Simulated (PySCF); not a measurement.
# As2 (SMILES [As]#[As]), step by step

Wanted: a geometry optimisation (HSE06-D3(BJ)/DZVP), then a single-point energy (MP2/cc-pCVDZ), then the vertical excitations (EOM-CCSD/3-21G) of As2. Input form: a Python script.

The results are computed with PySCF 2.14.0.

1 further run of the same task is left out (for a faulty analytic Hessian).

## Step 1: Starting point

As2: 2 atoms, total charge 0, spin state singlet. SMILES: `[As]#[As]`. All atoms were displaced at random from a relaxed shape. The run starts from this shape.

Bond lengths: As1–As2 2.116 Å.

## Step 2: A geometry optimisation at HSE06-D3(BJ)/DZVP (run 1)

Input file job.py:

```python
# As2
from pyscf import gto, dft
from pyscf.geomopt.geometric_solver import kernel as optimise

mol = gto.Mole()
mol.atom = 'As 0.045919 -0.088968 -0.041314; As -0.045751 0.011183 2.069928'
mol.charge = 0
mol.max_memory = 1860
mol.verbose = 4
mol.basis = 'dzvp'
mol.build()

mf = dft.RKS(mol, xc='hse06')
mf.disp = 'd3bj'
converged, mol_eq = optimise(mf, maxsteps=100, convergence_set='GAU_TIGHT')
print('converged:', converged)
print(mol_eq.tostring())

mf.reset(mol_eq)
mol = mol_eq
mf.kernel()
e_tot = mf.e_tot
print('Final energy', e_tot)
```

Command:

```console
$ OMP_NUM_THREADS=1 python job.py
```

Standard output:

```text
PySCF version 2.14.0

[INPUT] num. atoms = 2
[INPUT] num. electrons = 66
[INPUT] charge = 0
[INPUT] spin (= nelec alpha-beta = 2S) = 0
[INPUT] symmetry False subgroup None
[INPUT] Mole.unit = angstrom
[INPUT] Symbol           X                Y                Z      unit          X                Y                Z       unit  Magmom
[INPUT]  1 As     0.045919000000  -0.088968000000  -0.041314000000 AA    0.086774333914  -0.168125153850  -0.078072145110 Bohr   0.0
[INPUT]  2 As    -0.045751000000   0.011183000000   2.069928000000 AA   -0.086456859925   0.021132807251   3.911597017569 Bohr   0.0

nuclear repulsion = 272.392297024287
number of shells = 22
number of NR pGTOs = 146
number of NR cGTOs = 54
basis = dzvp
ecp = {}
Create scanner for <class 'pyscf.grad.rks.Gradients'>
Create scanner for <class 'pyscf.dft.rks.RKS'>

convergence_set           GAU_TIGHT
maxiter                   100
----------------------------------------------------------
Custom engine selected.
Bonds will be generated from interatomic distances less than 1.20 times sum of covalent radii
6 internal coordinates being used (instead of 6 Cartesians)
Internal coordinate system (atoms numbered from 1):
Distance 1-2
Translation-X 1-2
Translation-Y 1-2
Translation-Z 1-2
Rotation-A 1-2
Rotation-B 1-2
Rotation-C 1-2
> ===== Optimization Info: ====
> Job type: Energy minimization
> Maximum number of optimization cycles: 100
> Initial / maximum trust radius (Angstrom): 0.100 / 0.300
> Convergence Criteria:
> Will converge when all 5 criteria are reached:
>  |Delta-E| < 1.00e-06
>  RMS-Grad  < 1.00e-05
>  Max-Grad  < 1.50e-05
>  RMS-Disp  < 4.00e-05
>  Max-Disp  < 6.00e-05
> === End Optimization Info ===

Geometry optimization cycle 1
Cartesian coordinates (Angstrom)
 Atom        New coordinates             dX        dY        dZ
  As   0.045919  -0.088968  -0.041314    0.000000  0.000000  0.000000
  As  -0.045751   0.011183   2.069928    0.000000  0.000000  0.000000

WARN: Mole.unit (angstrom) is changed to Bohr

New geometry
   1 As     0.045919000000  -0.088968000000  -0.041314000000 AA    0.086774333914  -0.168125153850  -0.078072145110 Bohr
   2 As    -0.045751000000   0.011183000000   2.069928000000 AA   -0.086456859925   0.021132807251   3.911597017569 Bohr

******** <class 'pyscf.scf.hf.RKS_Scanner'> ********
method = RKS_Scanner
initial guess = minao
damping factor = 0
level_shift factor = 0
DIIS = <class 'pyscf.scf.diis.CDIIS'>
diis_start_cycle = 1
diis_space = 8
diis_damp = 0
SCF conv_tol = 1e-09
SCF conv_tol_grad = None
SCF max_cycles = 50
direct_scf = True
direct_scf_tol = 1e-13
XC library pyscf.dft.libxc version 7.0.0
    S. Lehtola, C. Steigemann, M. J.T. Oliveira, and M. A.L. Marques.,  SoftwareX 7, 1–5 (2018)
XC functionals = hse06
radial grids:
    Treutler-Ahlrichs [JCP 102, 346 (1995); DOI:10.1063/1.469408] (M4) radial grids

becke partition: Becke, JCP 88, 2547 (1988); DOI:10.1063/1.454033
pruning grids: <function nwchem_prune>
grids dens level: 3
symmetrized grids: False
atomic radii adjust function: <function treutler_atomic_radii_adjust>
small_rho_cutoff = 0
Set gradient conv threshold to 3.16228e-05
Initial guess from minao.
tot grids = 40848
Calc dispersion correction with DFTD3.
Parameters: xc=hse06, version=d3bj, atm=False
init E= -4468.72574967441
  HOMO = -0.293231856980811  LUMO = -0.156973968850767  gap/eV = 3.70777
cycle= 1 E= -4470.26163817652  delta_E= -1.54  |g|= 0.102  |ddm|= 2.26
  HOMO = -0.239730036237901  LUMO = -0.101407568913013  gap/eV = 3.76395
cycle= 2 E= -4470.26336284165  delta_E= -0.00172  |g|= 0.0841  |ddm|= 0.335
  HOMO = -0.258333171260378  LUMO = -0.113996221278975  gap/eV = 3.92761
cycle= 3 E= -4470.26644844855  delta_E= -0.00309  |g|= 0.00332  |ddm|= 0.136
  HOMO = -0.258615135481307  LUMO = -0.114324156722903  gap/eV = 3.92636
cycle= 4 E= -4470.26645057575  delta_E= -2.13e-06  |g|= 0.00032  |ddm|= 0.00358
  HOMO = -0.258555613442978  LUMO = -0.114281557686815  gap/eV = 3.92590
cycle= 5 E= -4470.26645061257  delta_E= -3.68e-08  |g|= 4.59e-05  |ddm|= 0.000611
  HOMO = -0.258544414662827  LUMO = -0.114268092793088  gap/eV = 3.92596
cycle= 6 E= -4470.26645061333  delta_E= -7.6e-10  |g|= 2.62e-06  |ddm|= 0.000119
  HOMO = -0.258545341199067  LUMO = -0.114269125936688  gap/eV = 3.92596
Extra cycle  E= -4470.26645061332  delta_E= 1.82e-12  |g|= 1.28e-06  |ddm|= 8.58e-06
converged SCF energy = -4470.26645061332

******** <class 'pyscf.grad.rhf.Gradients_Scanner'> for <class 'pyscf.scf.hf.RKS_Scanner'> ********
unit = Eh/Bohr
grid_response = False
Calc dispersion correction with DFTD3.
Parameters: xc=hse06, version=d3bj, atm=False
--------------- RKS_Scanner gradients ---------------
         x                y                z
0 As     0.0002406793    -0.0002645441    -0.0057069441
1 As    -0.0002406793     0.0002645441     0.0057069441
----------------------------------------------
cycle 1: E = -4470.26645061  dE = -4470.27  norm(grad) = 0.00808667
Step    0 : Gradient = 5.718e-03/5.718e-03 (rms/max) Energy = -4470.2664506133
Hessian Eigenvalues: 5.00000e-02 5.00000e-02 5.00000e-02 ... 5.00000e-02 5.00000e-02 2.41234e-01

Geometry optimization cycle 2
Cartesian coordinates (Angstrom)
 Atom        New coordinates             dX        dY        dZ
  As   0.045812  -0.088814  -0.035041   -0.000107  0.000154  0.006273
  As  -0.045644   0.011029   2.063655    0.000107 -0.000154 -0.006273
New geometry
   1 As     0.045811761760  -0.088813760129  -0.035041260660 AA    0.086571683010  -0.167833682737  -0.066218385706 Bohr
   2 As    -0.045643761759   0.011028760130   2.063655260661 AA   -0.086254209020   0.020841336139   3.899743258167 Bohr

******** <class 'pyscf.scf.hf.RKS_Scanner'> ********
method = RKS_Scanner
initial guess = minao
damping factor = 0
level_shift factor = 0
DIIS = <class 'pyscf.scf.diis.CDIIS'>
diis_start_cycle = 1
diis_space = 8
diis_damp = 0
SCF conv_tol = 1e-09
SCF conv_tol_grad = None
SCF max_cycles = 50
direct_scf = True
direct_scf_tol = 1e-13
XC library pyscf.dft.libxc version 7.0.0
    S. Lehtola, C. Steigemann, M. J.T. Oliveira, and M. A.L. Marques.,  SoftwareX 7, 1–5 (2018)
XC functionals = hse06
radial grids:
    Treutler-Ahlrichs [JCP 102, 346 (1995); DOI:10.1063/1.469408] (M4) radial grids

becke partition: Becke, JCP 88, 2547 (1988); DOI:10.1063/1.454033
pruning grids: <function nwchem_prune>
grids dens level: 3
symmetrized grids: False
atomic radii adjust function: <function treutler_atomic_radii_adjust>
small_rho_cutoff = 0
Set gradient conv threshold to 3.16228e-05
tot grids = 40848
Calc dispersion correction with DFTD3.
Parameters: xc=hse06, version=d3bj, atm=False
init E= -4470.27219851607
  HOMO = -0.256267924175073  LUMO = -0.110204130000637  gap/eV = 3.97460
cycle= 1 E= -4470.26648821086  delta_E= 0.00571  |g|= 0.00573  |ddm|= 0.02
  HOMO = -0.260652074892203  LUMO = -0.113837718384848  gap/eV = 3.99502
cycle= 2 E= -4470.26649321393  delta_E= -5e-06  |g|= 0.00502  |ddm|= 0.0178
  HOMO = -0.259579438017821  LUMO = -0.113121993937677  gap/eV = 3.98531
cycle= 3 E= -4470.26650413961  delta_E= -1.09e-05  |g|= 0.000136  |ddm|= 0.00776
  HOMO = -0.259536401212446  LUMO = -0.113085402517748  gap/eV = 3.98513
cycle= 4 E= -4470.26650414495  delta_E= -5.34e-09  |g|= 1.1e-05  |ddm|= 0.000173
  HOMO = -0.25953146104542  LUMO = -0.11308013832309  gap/eV = 3.98514
cycle= 5 E= -4470.26650414499  delta_E= -4.27e-11  |g|= 2.82e-06  |ddm|= 3.41e-05
  HOMO = -0.25953242350107  LUMO = -0.113081235964353  gap/eV = 3.98514
Extra cycle  E= -4470.26650414498  delta_E= 6.37e-12  |g|= 1.4e-06  |ddm|= 1e-05
converged SCF energy = -4470.26650414498

******** <class 'pyscf.grad.rhf.Gradients_Scanner'> for <class 'pyscf.scf.hf.RKS_Scanner'> ********
unit = Eh/Bohr
grid_response = False
Calc dispersion correction with DFTD3.
Parameters: xc=hse06, version=d3bj, atm=False
--------------- RKS_Scanner gradients ---------------
         x                y                z
0 As    -0.0000598143     0.0000638239     0.0012242952
1 As     0.0000598143    -0.0000638239    -0.0012242952
----------------------------------------------
cycle 2: E = -4470.26650414  dE = -5.35317e-05  norm(grad) = 0.00173583
Step    1 : Displace = 6.272e-03/6.272e-03 (rms/max) Trust = 1.000e-01 (=) Grad = 1.227e-03/1.227e-03 (rms/max) E (change) = -4470.2665041450 (-5.353e-05) Quality = 0.790
Hessian Eigenvalues: 4.99948e-02 5.00000e-02 5.00000e-02 ... 5.00000e-02 5.00000e-02 2.93029e-01

Geometry optimization cycle 3
Cartesian coordinates (Angstrom)
 Atom        New coordinates             dX        dY        dZ
  As   0.045982  -0.088972  -0.036137    0.000171 -0.000158 -0.001095
  As  -0.045814   0.011187   2.064751   -0.000171  0.000158  0.001095
New geometry
   1 As     0.045982273131  -0.088971873866  -0.036136683674 AA    0.086893902803  -0.168132474397  -0.068288435193 Bohr
   2 As    -0.045814273130   0.011186873866   2.064750683672 AA   -0.086576428811   0.021140127797   3.901813307649 Bohr

******** <class 'pyscf.scf.hf.RKS_Scanner'> ********
method = RKS_Scanner
initial guess = minao
damping factor = 0
level_shift factor = 0
DIIS = <class 'pyscf.scf.diis.CDIIS'>
diis_start_cycle = 1
diis_space = 8
diis_damp = 0
SCF conv_tol = 1e-09
SCF conv_tol_grad = None
SCF max_cycles = 50
direct_scf = True
direct_scf_tol = 1e-13
XC library pyscf.dft.libxc version 7.0.0
    S. Lehtola, C. Steigemann, M. J.T. Oliveira, and M. A.L. Marques.,  SoftwareX 7, 1–5 (2018)
XC functionals = hse06
radial grids:
    Treutler-Ahlrichs [JCP 102, 346 (1995); DOI:10.1063/1.469408] (M4) radial grids

becke partition: Becke, JCP 88, 2547 (1988); DOI:10.1063/1.454033
pruning grids: <function nwchem_prune>
grids dens level: 3
symmetrized grids: False
atomic radii adjust function: <function treutler_atomic_radii_adjust>
small_rho_cutoff = 0
Set gradient conv threshold to 3.16228e-05
tot grids = 40848
Calc dispersion correction with DFTD3.
Parameters: xc=hse06, version=d3bj, atm=False
init E= -4470.26550420947
  HOMO = -0.259933458997564  LUMO = -0.113800285763016  gap/eV = 3.97649
cycle= 1 E= -4470.26650623563  delta_E= -0.001  |g|= 0.00101  |ddm|= 0.00357
  HOMO = -0.259159094621685  LUMO = -0.113158311214623  gap/eV = 3.97288
cycle= 2 E= -4470.26650639289  delta_E= -1.57e-07  |g|= 0.000887  |ddm|= 0.00314
  HOMO = -0.259348159826247  LUMO = -0.113284434597605  gap/eV = 3.97460
cycle= 3 E= -4470.26650673345  delta_E= -3.41e-07  |g|= 2.41e-05  |ddm|= 0.00137
  HOMO = -0.259355641123484  LUMO = -0.113290767659127  gap/eV = 3.97463
cycle= 4 E= -4470.26650673362  delta_E= -1.73e-10  |g|= 2.57e-06  |ddm|= 3.04e-05
  HOMO = -0.259356706014208  LUMO = -0.113291842440931  gap/eV = 3.97463
Extra cycle  E= -4470.26650673361  delta_E= 8.19e-12  |g|= 6.46e-06  |ddm|= 1.35e-05
converged SCF energy = -4470.26650673361

******** <class 'pyscf.grad.rhf.Gradients_Scanner'> for <class 'pyscf.scf.hf.RKS_Scanner'> ********
unit = Eh/Bohr
grid_response = False
Calc dispersion correction with DFTD3.
Parameters: xc=hse06, version=d3bj, atm=False
--------------- RKS_Scanner gradients ---------------
         x                y                z
0 As    -0.0000054190     0.0000044137    -0.0000273102
1 As     0.0000054191    -0.0000044137     0.0000273102
----------------------------------------------
cycle 3: E = -4470.26650673  dE = -2.58863e-06  norm(grad) = 3.98671e-05
Step    2 : Displace = 1.108e-03/1.108e-03 (rms/max) Trust = 1.414e-01 (+) Grad = 2.819e-05/2.819e-05 (rms/max) E (change) = -4470.2665067336 (-2.589e-06) Quality = 1.006
Hessian Eigenvalues: 4.98840e-02 5.00000e-02 5.00000e-02 ... 5.00000e-02 5.00000e-02 2.99780e-01

Geometry optimization cycle 4
Cartesian coordinates (Angstrom)
 Atom        New coordinates             dX        dY        dZ
  As   0.046131  -0.089100  -0.036101    0.000149 -0.000128  0.000035
  As  -0.045963   0.011315   2.064715   -0.000149  0.000128 -0.000035
New geometry
   1 As     0.046131241505  -0.089100291457  -0.036101479852 AA    0.087175412231  -0.168375148473  -0.068221909612 Bohr
   2 As    -0.045963241900   0.011315291817   2.064715480435 AA   -0.086857938989   0.021382802553   3.901746783171 Bohr

******** <class 'pyscf.scf.hf.RKS_Scanner'> ********
method = RKS_Scanner
initial guess = minao
damping factor = 0
level_shift factor = 0
DIIS = <class 'pyscf.scf.diis.CDIIS'>
diis_start_cycle = 1
diis_space = 8
diis_damp = 0
SCF conv_tol = 1e-09
SCF conv_tol_grad = None
SCF max_cycles = 50
direct_scf = True
direct_scf_tol = 1e-13
XC library pyscf.dft.libxc version 7.0.0
    S. Lehtola, C. Steigemann, M. J.T. Oliveira, and M. A.L. Marques.,  SoftwareX 7, 1–5 (2018)
XC functionals = hse06
radial grids:
    Treutler-Ahlrichs [JCP 102, 346 (1995); DOI:10.1063/1.469408] (M4) radial grids

becke partition: Becke, JCP 88, 2547 (1988); DOI:10.1063/1.454033
pruning grids: <function nwchem_prune>
grids dens level: 3
symmetrized grids: False
atomic radii adjust function: <function treutler_atomic_radii_adjust>
small_rho_cutoff = 0
Set gradient conv threshold to 3.16228e-05
tot grids = 40848
Calc dispersion correction with DFTD3.
Parameters: xc=hse06, version=d3bj, atm=False
init E= -4470.26652707253
  HOMO = -0.259348091155483  LUMO = -0.113276841732141  gap/eV = 3.97480
cycle= 1 E= -4470.26650673293  delta_E= 2.03e-05  |g|= 3.45e-05  |ddm|= 0.000554
  HOMO = -0.259364130547106  LUMO = -0.113290123726711  gap/eV = 3.97488
cycle= 2 E= -4470.26650672903  delta_E= 3.9e-09  |g|= 0.000103  |ddm|= 0.000204
  HOMO = -0.259362395009641  LUMO = -0.113288962203617  gap/eV = 3.97486
cycle= 3 E= -4470.26650673345  delta_E= -4.42e-09  |g|= 2e-05  |ddm|= 0.00017
  HOMO = -0.25935992026813  LUMO = -0.113287297953474  gap/eV = 3.97484
cycle= 4 E= -4470.26650673362  delta_E= -1.7e-10  |g|= 1.16e-06  |ddm|= 3.06e-05
  HOMO = -0.259360094869296  LUMO = -0.113287384818449  gap/eV = 3.97484
Extra cycle  E= -4470.26650673361  delta_E= 6.37e-12  |g|= 1.87e-06  |ddm|= 4.77e-06
converged SCF energy = -4470.26650673361

******** <class 'pyscf.grad.rhf.Gradients_Scanner'> for <class 'pyscf.scf.hf.RKS_Scanner'> ********
unit = Eh/Bohr
grid_response = False
Calc dispersion correction with DFTD3.
Parameters: xc=hse06, version=d3bj, atm=False
--------------- RKS_Scanner gradients ---------------
         x                y                z
0 As    -0.0000065154     0.0000056120    -0.0000021250
1 As     0.0000065154    -0.0000056120     0.0000021250
----------------------------------------------
cycle 4: E = -4470.26650673  dE = 0  norm(grad) = 1.25268e-05
Step    3 : Displace = 2.251e-05/2.251e-05 (rms/max) Trust = 2.000e-01 (+) Grad = 8.858e-06/8.858e-06 (rms/max) E (change) = -4470.2665067336 (+0.000e+00) Quality = -0.000
Hessian Eigenvalues: 4.98840e-02 5.00000e-02 5.00000e-02 ... 5.00000e-02 5.00000e-02 2.99780e-01
Converged! =D

converged: True
As          0.04613124       -0.08910029       -0.03610148
As         -0.04596324        0.01131529        2.06471548

******** <class 'pyscf.dft.rks.RKS'> ********
method = RKS
initial guess = minao
damping factor = 0
level_shift factor = 0
DIIS = <class 'pyscf.scf.diis.CDIIS'>
diis_start_cycle = 1
diis_space = 8
diis_damp = 0
SCF conv_tol = 1e-09
SCF conv_tol_grad = None
SCF max_cycles = 50
direct_scf = True
direct_scf_tol = 1e-13
XC library pyscf.dft.libxc version 7.0.0
    S. Lehtola, C. Steigemann, M. J.T. Oliveira, and M. A.L. Marques.,  SoftwareX 7, 1–5 (2018)
XC functionals = hse06
radial grids:
    Treutler-Ahlrichs [JCP 102, 346 (1995); DOI:10.1063/1.469408] (M4) radial grids

becke partition: Becke, JCP 88, 2547 (1988); DOI:10.1063/1.454033
pruning grids: <function nwchem_prune>
grids dens level: 3
symmetrized grids: False
atomic radii adjust function: <function treutler_atomic_radii_adjust>
small_rho_cutoff = 0
Set gradient conv threshold to 3.16228e-05
Initial guess from minao.
tot grids = 40848
Calc dispersion correction with DFTD3.
Parameters: xc=hse06, version=d3bj, atm=False
init E= -4468.73719905381
  HOMO = -0.294564839613101  LUMO = -0.156376607750956  gap/eV = 3.76029
cycle= 1 E= -4470.26163101539  delta_E= -1.52  |g|= 0.102  |ddm|= 2.27
  HOMO = -0.240303403115959  LUMO = -0.100276316010348  gap/eV = 3.81033
cycle= 2 E= -4470.26338913659  delta_E= -0.00176  |g|= 0.0846  |ddm|= 0.338
  HOMO = -0.259131228194236  LUMO = -0.112998048181875  gap/eV = 3.97649
cycle= 3 E= -4470.26650459757  delta_E= -0.00312  |g|= 0.00331  |ddm|= 0.137
  HOMO = -0.259432861688728  LUMO = -0.113345178627193  gap/eV = 3.97525
cycle= 4 E= -4470.26650669576  delta_E= -2.1e-06  |g|= 0.000318  |ddm|= 0.00359
  HOMO = -0.25936986698953  LUMO = -0.113299308636511  gap/eV = 3.97478
cycle= 5 E= -4470.26650673291  delta_E= -3.72e-08  |g|= 4.38e-05  |ddm|= 0.00061
  HOMO = -0.259359311903755  LUMO = -0.113286545209271  gap/eV = 3.97484
cycle= 6 E= -4470.26650673361  delta_E= -6.99e-10  |g|= 2.68e-06  |ddm|= 0.000114
  HOMO = -0.259360247645991  LUMO = -0.113287596579411  gap/eV = 3.97484
Extra cycle  E= -4470.26650673361  delta_E=    0  |g|= 1.3e-06  |ddm|= 8.78e-06
converged SCF energy = -4470.26650673361
Final energy -4470.266506733612
```

Run time: 39 s. Hardware: 1 thread of Arm Neoverse V2, shared host; peak memory 0.4 GiB.

The path in brief:

```csv
step,energy from the first frame kept (eV),largest force (eV/Å)
0,0.0000,0.2940
1,-0.0015,0.0631
2,-0.0015,0.0014
3,-0.0015,0.0005
```

After the run. Bond lengths: As1–As2 2.105 Å.

(Continued in part 2 of 2.)
